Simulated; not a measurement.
Here is a calculation.

File input.yaml:

```yaml
crystal:
  lattice:
    - [2.777414796, 0.0, 0.0]
    - [-1.388707398, 2.4053117702, 0.0]
    - [0.0, 0.0, 4.463707]
  atoms:
    - { symbol: Ru, position: [0.3333333333, 0.6666666667, 0.5] }
    - { symbol: Mo, position: [0.6666666667, 0.3333333333, 0.0] }
hamiltonian:
  xc: r2scan
  pseudopotentials: { kind: paw }
  dispersion: d4
kpoints:
  mp_grid: { grid: [11, 11, 6] }
scf:
  occupations: { method: fermi_dirac, width: 0.05 }
output:
  forces: true
  stress: true
  eigenvalues: true
relax:
  f_tol: 0.01
  max_steps: 40
  cell: { stress_tol: 0.05 }
```

Potentials or basis: built-in PAW.

Run with:

```console
$ dft run input.yaml --threads 2 --pin off --max-ram 5632MiB --backend cpu --events-out ev --progress --plain --runs-dir out
```

Question: Estimate the relaxed volume.

Answer: 14.45 Å³/atom.

Question: Estimate the band gap on the k mesh.

Answer: None (metal or under the smearing width).

Question: What does it give for the relaxed cell?

Answer: a = 2.754 Å, b = 2.754 Å, c = 4.402 Å, α = 90.00°, β = 90.00°, γ = 120.00°.

The path:
```tsv
step	energy change (eV)	largest force (eV/Å)	volume (Å³)
1	0.0000	0.0000	29.82
2	-0.0267	0.0000	28.99
3	-0.0270	0.0000	28.90
4	-0.0270	0.0000	28.90
5	-0.0265	0.0000	28.90
```

Caveat: the plane-wave basis is chosen anew once the cell has moved, so the energies of steps on either side of that aren't comparable; pairwise dispersion overbinds metals, which lowers pressure and volume; the PAW data sets come from PBE, with cores solved anew for the run's functional, which leaves a small shift of forces and pressure.

The r2SCAN+D4 cell relaxation behind this (2 atoms in its input) took 33 s of wall time on 2 threads of Arm Neoverse V1, with a peak memory of 0.45 GiB. The host was shared, and the program was a development build.
